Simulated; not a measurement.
**CH3BClFSe: Born-Oppenheimer dynamics**

Aim: follow CH3BClFSe for 30 steps at constant energy (700 K) and see how far bonds stretch and how energy moves between motion and potential.

Computed with an electronic-structure code, Gaussian basis. Level: BLYP/6-31G*.

## 1. The geometry

An earlier PBE0-D4 in a triple-zeta def2 set relaxation fixed the geometry.

8 atoms, charge 0, spin multiplicity 1.

Atoms are counted from 1 here; the program's logs count them from 0.

Bond lengths: C1–Se2 1.948 Å, C1–H6 1.088 Å, C1–H7 1.087 Å, C1–H8 1.087 Å, Se2–B3 1.926 Å, B3–F4 1.319 Å, B3–Cl5 1.754 Å. Angles: Se2–C1–H6 106.2°, Se2–C1–H7 109.9°, Se2–C1–H8 109.9°, H6–C1–H7 110.1°, H6–C1–H8 110.1°, H7–C1–H8 110.6°, C1–Se2–B3 100.4°, Se2–B3–F4 118.0°, Se2–B3–Cl5 123.8°, F4–B3–Cl5 118.2°.

## 2. Dynamics

Input file in.yaml:

```yaml
crystal:
  periodic: [false, false, false]
  atoms:
    - {symbol: C, position_ang: [-0.840496, 0.869845, -0.530905]}
    - {symbol: Se, position_ang: [-0.666244, -0.129684, 1.131952]}
    - {symbol: B, position_ang: [0.963320, -1.096522, 0.786409]}
    - {symbol: F, position_ang: [1.413352, -1.908373, 1.723885]}
    - {symbol: Cl, position_ang: [1.881251, -0.959025, -0.701616]}
    - {symbol: H, position_ang: [-1.750310, 1.459666, -0.436763]}
    - {symbol: H, position_ang: [0.017255, 1.524603, -0.660443]}
    - {symbol: H, position_ang: [-0.926128, 0.182388, -1.368318]}
basis:
  gaussian: {orbitals: "6-31G*"}
hamiltonian: {xc: {name: BLYP}}
md: {timestep: 1 fs, n_steps: 30, ensemble: nve, temperature: 700, initial_velocities: maxwell_boltzmann, seed: 941}
```

Launch:

```bash
dft run in.yaml --threads 4 --pin off --events-out ev --progress --plain --max-ram 10444MiB
```

Standard output:

```text
Functional definition: BLYP
  name "BLYP"
  cite "Becke, Phys. Rev. A 38, 3098 (1988) doi:10.1103/PhysRevA.38.3098"
  cite "Lee, Yang & Parr, Phys. Rev. B 37, 785 (1988) doi:10.1103/PhysRevB.37.785"
  parameter beta = 0.0042
  parameter a = 0.04918
  parameter b = 0.132
  parameter c = 0.2533
  parameter d = 0.349
  exchange = b88_x(beta = beta)
  correlation = lyp_c(a = a, b = b, c = c, d = d)
1163 factors; their error is unknown
mean field evaluation 1: about -82340.2519 eV, gradient 5.1e1 eV
mean field evaluation 2: about -82330.2877 eV, gradient 8.1e1 eV
mean field evaluation 4: about -82345.8374 eV, gradient 5.0e0 eV
mean field evaluation 8: about -82345.8823 eV, gradient 1.1e-1 eV
mean field evaluation 16: about -82345.8013 eV, gradient 2.0e-4 eV
mean field -82345.80133905 eV, -3026.1523832211 hartree, gradient 1.4e-5 eV, S^2 0.000000; 0 other end points of the search recorded, 0 dependent functions left out
the calculation of the forces begins
reference -82345.80161639 eV, -3026.1523934134 hartree; 37, 37 occupied and 68, 68 virtual orbitals, 1163 factors
md step     0: t =     0.00 fs  T =   700.0 K  F+E_penalty+E_count = -82345.80133905 eV  E_kin = 0.542892 eV  conserved = -82345.25844705 eV  (29 SCF iters)
these checks for a lower state are left out or cut short: starts, cluster_reference, orbital_swaps, neighbouring_geometries, increment
1163 factors; their error is unknown
mean field -82345.75518495 eV, -3026.1506870894 hartree, gradient 9.3e-6 eV, S^2 0.000000; 0 other end points of the search recorded, 0 dependent functions left out
the calculation of the forces begins
reference -82345.75546350 eV, -3026.1506973259 hartree; 37, 37 occupied and 68, 68 virtual orbitals, 1163 factors
md step     1: t =     1.00 fs  T =   645.9 K  F+E_penalty+E_count = -82345.75518495 eV  E_kin = 0.500904 eV  conserved = -82345.25428090 eV  (30 SCF iters)
these checks for a lower state are left out or cut short: starts, cluster_reference, orbital_swaps, neighbouring_geometries, increment
1163 factors; their error is unknown
mean field evaluation 32: about -82345.6202 eV, gradient 1.0e-5 eV
mean field -82345.62024272 eV, -3026.1457280538 hartree, gradient 1.0e-5 eV, S^2 0.000000; 0 other end points of the search recorded, 0 dependent functions left out
the calculation of the forces begins
reference -82345.62052276 eV, -3026.1457383452 hartree; 37, 37 occupied and 68, 68 virtual orbitals, 1163 factors
md step     2: t =     2.00 fs  T =   481.1 K  F+E_penalty+E_count = -82345.62024272 eV  E_kin = 0.373095 eV  conserved = -82345.24714810 eV  (31 SCF iters)
[... from here on, the SCF cycles and remarks between the steps are left out ...]
md step     3: t =     3.00 fs  T =   334.8 K  F+E_penalty+E_count = -82345.50247462 eV  E_kin = 0.259689 eV  conserved = -82345.24278592 eV  (31 SCF iters)
md step     4: t =     4.00 fs  T =   293.1 K  F+E_penalty+E_count = -82345.47027062 eV  E_kin = 0.227291 eV  conserved = -82345.24297969 eV  (31 SCF iters)
md step     5: t =     5.00 fs  T =   351.5 K  F+E_penalty+E_count = -82345.52030904 eV  E_kin = 0.272608 eV  conserved = -82345.24770077 eV  (30 SCF iters)
md step     6: t =     6.00 fs  T =   419.7 K  F+E_penalty+E_count = -82345.57980539 eV  E_kin = 0.325465 eV  conserved = -82345.25434087 eV  (31 SCF iters)
md step     7: t =     7.00 fs  T =   387.3 K  F+E_penalty+E_count = -82345.55562283 eV  E_kin = 0.300373 eV  conserved = -82345.25525029 eV  (30 SCF iters)
md step     8: t =     8.00 fs  T =   265.4 K  F+E_penalty+E_count = -82345.45063875 eV  E_kin = 0.205817 eV  conserved = -82345.24482158 eV  (32 SCF iters)
md step     9: t =     9.00 fs  T =   232.4 K  F+E_penalty+E_count = -82345.41904586 eV  E_kin = 0.180248 eV  conserved = -82345.23879757 eV  (30 SCF iters)
md step    10: t =    10.00 fs  T =   375.2 K  F+E_penalty+E_count = -82345.54062882 eV  E_kin = 0.290965 eV  conserved = -82345.24966380 eV  (30 SCF iters)
md step    11: t =    11.00 fs  T =   526.3 K  F+E_penalty+E_count = -82345.66599562 eV  E_kin = 0.408185 eV  conserved = -82345.25781052 eV  (31 SCF iters)
md step    12: t =    12.00 fs  T =   531.0 K  F+E_penalty+E_count = -82345.66627763 eV  E_kin = 0.411826 eV  conserved = -82345.25445123 eV  (30 SCF iters)
md step    13: t =    13.00 fs  T =   425.6 K  F+E_penalty+E_count = -82345.57741705 eV  E_kin = 0.330050 eV  conserved = -82345.24736704 eV  (32 SCF iters)
md step    14: t =    14.00 fs  T =   335.8 K  F+E_penalty+E_count = -82345.50334361 eV  E_kin = 0.260463 eV  conserved = -82345.24288066 eV  (32 SCF iters)
md step    15: t =    15.00 fs  T =   349.4 K  F+E_penalty+E_count = -82345.51407700 eV  E_kin = 0.270964 eV  conserved = -82345.24311262 eV  (31 SCF iters)
md step    16: t =    16.00 fs  T =   460.9 K  F+E_penalty+E_count = -82345.60559915 eV  E_kin = 0.357434 eV  conserved = -82345.24816543 eV  (30 SCF iters)
md step    17: t =    17.00 fs  T =   572.5 K  F+E_penalty+E_count = -82345.69949580 eV  E_kin = 0.444031 eV  conserved = -82345.25546491 eV  (31 SCF iters)
md step    18: t =    18.00 fs  T =   561.2 K  F+E_penalty+E_count = -82345.69212218 eV  E_kin = 0.435234 eV  conserved = -82345.25688814 eV  (50 SCF iters)
md step    19: t =    19.00 fs  T =   429.4 K  F+E_penalty+E_count = -82345.57892722 eV  E_kin = 0.333044 eV  conserved = -82345.24588280 eV  (29 SCF iters)
md step    20: t =    20.00 fs  T =   365.0 K  F+E_penalty+E_count = -82345.52194862 eV  E_kin = 0.283101 eV  conserved = -82345.23884804 eV  (30 SCF iters)
md step    21: t =    21.00 fs  T =   471.4 K  F+E_penalty+E_count = -82345.61513531 eV  E_kin = 0.365583 eV  conserved = -82345.24955198 eV  (31 SCF iters)
md step    22: t =    22.00 fs  T =   587.7 K  F+E_penalty+E_count = -82345.71352048 eV  E_kin = 0.455810 eV  conserved = -82345.25771069 eV  (31 SCF iters)
md step    23: t =    23.00 fs  T =   560.4 K  F+E_penalty+E_count = -82345.68886551 eV  E_kin = 0.434603 eV  conserved = -82345.25426249 eV  (30 SCF iters)
md step    24: t =    24.00 fs  T =   427.0 K  F+E_penalty+E_count = -82345.57827771 eV  E_kin = 0.331136 eV  conserved = -82345.24714181 eV  (30 SCF iters)
md step    25: t =    25.00 fs  T =   313.5 K  F+E_penalty+E_count = -82345.48590632 eV  E_kin = 0.243149 eV  conserved = -82345.24275696 eV  (31 SCF iters)
md step    26: t =    26.00 fs  T =   305.4 K  F+E_penalty+E_count = -82345.48003156 eV  E_kin = 0.236829 eV  conserved = -82345.24320269 eV  (30 SCF iters)
md step    27: t =    27.00 fs  T =   393.2 K  F+E_penalty+E_count = -82345.55340860 eV  E_kin = 0.304944 eV  conserved = -82345.24846474 eV  (32 SCF iters)
md step    28: t =    28.00 fs  T =   475.9 K  F+E_penalty+E_count = -82345.62483077 eV  E_kin = 0.369066 eV  conserved = -82345.25576512 eV  (32 SCF iters)
md step    29: t =    29.00 fs  T =   431.4 K  F+E_penalty+E_count = -82345.59139380 eV  E_kin = 0.334560 eV  conserved = -82345.25683428 eV  (32 SCF iters)
these checks for a lower state are left out or cut short: starts, cluster_reference, orbital_swaps, neighbouring_geometries, increment
1163 factors; their error is unknown
mean field -82345.45466771 eV, -3026.1396432844 hartree, gradient 1.0e-5 eV, S^2 0.000000; 0 other end points of the search recorded, 0 dependent functions left out
the calculation of the forces begins
reference -82345.45494716 eV, -3026.1396535540 hartree; 37, 37 occupied and 68, 68 virtual orbitals, 1163 factors
1163 factors; their error is unknown
mean field evaluation 256: about -82345.5351 eV, gradient 7.8e-5 eV
mean field -82345.45466771 eV, -3026.1396432844 hartree, gradient 1.0e-5 eV, S^2 0.000000; 1 other end points of the search recorded, 0 dependent functions left out
the calculation of the forces begins
reference -82345.45494716 eV, -3026.1396535540 hartree; 37, 37 occupied and 68, 68 virtual orbitals, 1163 factors
md step    30: t =    30.00 fs  T =   269.8 K  F+E_penalty+E_count = -82345.45466771 eV  E_kin = 0.209262 eV  conserved = -82345.24540619 eV  (50 SCF iters)
Total energy: -82345.45494716 eV, -3026.1396535540 hartree
Atom 0 at    -0.760870     1.000195    -0.585124 Å, force     0.886534    -2.507907     0.482452 eV/Å
Atom 1 at    -0.732535    -0.137225     1.154563 Å, force     0.951158     0.082291    -0.810813 eV/Å
Atom 2 at     1.037277    -1.164063     0.790232 Å, force    -1.700959     1.620065    -0.409093 eV/Å
Atom 3 at     1.543597    -1.885586     1.744782 Å, force     0.377333    -0.845148     0.954306 eV/Å
Atom 4 at     1.895959    -0.987746    -0.736732 Å, force     0.316274    -0.095342    -0.405881 eV/Å
Atom 5 at    -1.355207     1.839988    -0.578151 Å, force    -2.003072     1.983149     0.706537 eV/Å
Atom 6 at     0.212614     1.321106    -0.824750 Å, force     1.761740     0.438319     0.078390 eV/Å
Atom 7 at    -1.037042     0.348100    -1.387859 Å, force    -0.589010    -0.675427    -0.595898 eV/Å
Dipole moment:    -0.074425     0.171871    -0.206763 e Å
```

Run time: 19 s. Hardware: 4 threads of INTEL XEON PLATINUM 8581C at 2.10GHz, shared host.

## 3. The trajectory

One row in 2; energies are counted from the first frame:

```
time (fs)  T (K)  potential (meV)  conserved (meV)  Se2–B3 (Å)
      0.0    700              0.0             0.00       1.926
      2.0    481            181.1            11.30       1.914
      4.0    293            331.1            15.47       1.903
      6.0    420            221.5             4.11       1.893
      8.0    265            350.7            13.63       1.884
     10.0    375            260.7             8.78       1.881
     12.0    531            135.1             4.00       1.883
     14.0    336            298.0            15.57       1.893
     16.0    461            195.7            10.28       1.911
     18.0    561            109.2             1.56       1.936
     20.0    365            279.4            19.60       1.965
     22.0    588             87.8             0.74       1.995
     24.0    427            223.1            11.31       2.023
     26.0    305            321.3            15.24       2.048
     28.0    476            176.5             2.68       2.067
     30.0    270            346.7            13.04       2.078
```

Positions (Å) and forces (eV/Å) at 30.0 fs:

```xyz
8

C    -0.761    1.000   -0.585    0.887   -2.508    0.482
Se   -0.733   -0.137    1.155    0.951    0.082   -0.811
B     1.037   -1.164    0.790   -1.701    1.620   -0.409
F     1.544   -1.886    1.745    0.377   -0.845    0.954
Cl    1.896   -0.988   -0.737    0.316   -0.095   -0.406
H    -1.355    1.840   -0.578   -2.003    1.983    0.707
H     0.213    1.321   -0.825    1.762    0.438    0.078
H    -1.037    0.348   -1.388   -0.589   -0.675   -0.596
```

## 4. What came out

```
                              quantity                          value
                                length             30 steps of 1.0 fs
     temperature, first and last frame                     700, 270 K
              temperature, second half  mean 436 K, from 270 to 588 K
                swing of the potential                        382 meV
largest change of the conserved energy                      19.65 meV
                       range of Se2–B3               1.881 to 2.078 Å
```

What this shows: The temperature starts at 700 K and ranges from 232 to 700 K; in so small a system it swings widely. The conserved energy moves by 19.65 meV, 5.1 % of the potential's swing. Se2–B3 swings most, by 0.20 Å; no bond breaks. A run of 30 fs gives no averages.

Hardware used: 4 threads of Intel Xeon Platinum 8581C. The machine was shared with other jobs. The program was a development build.
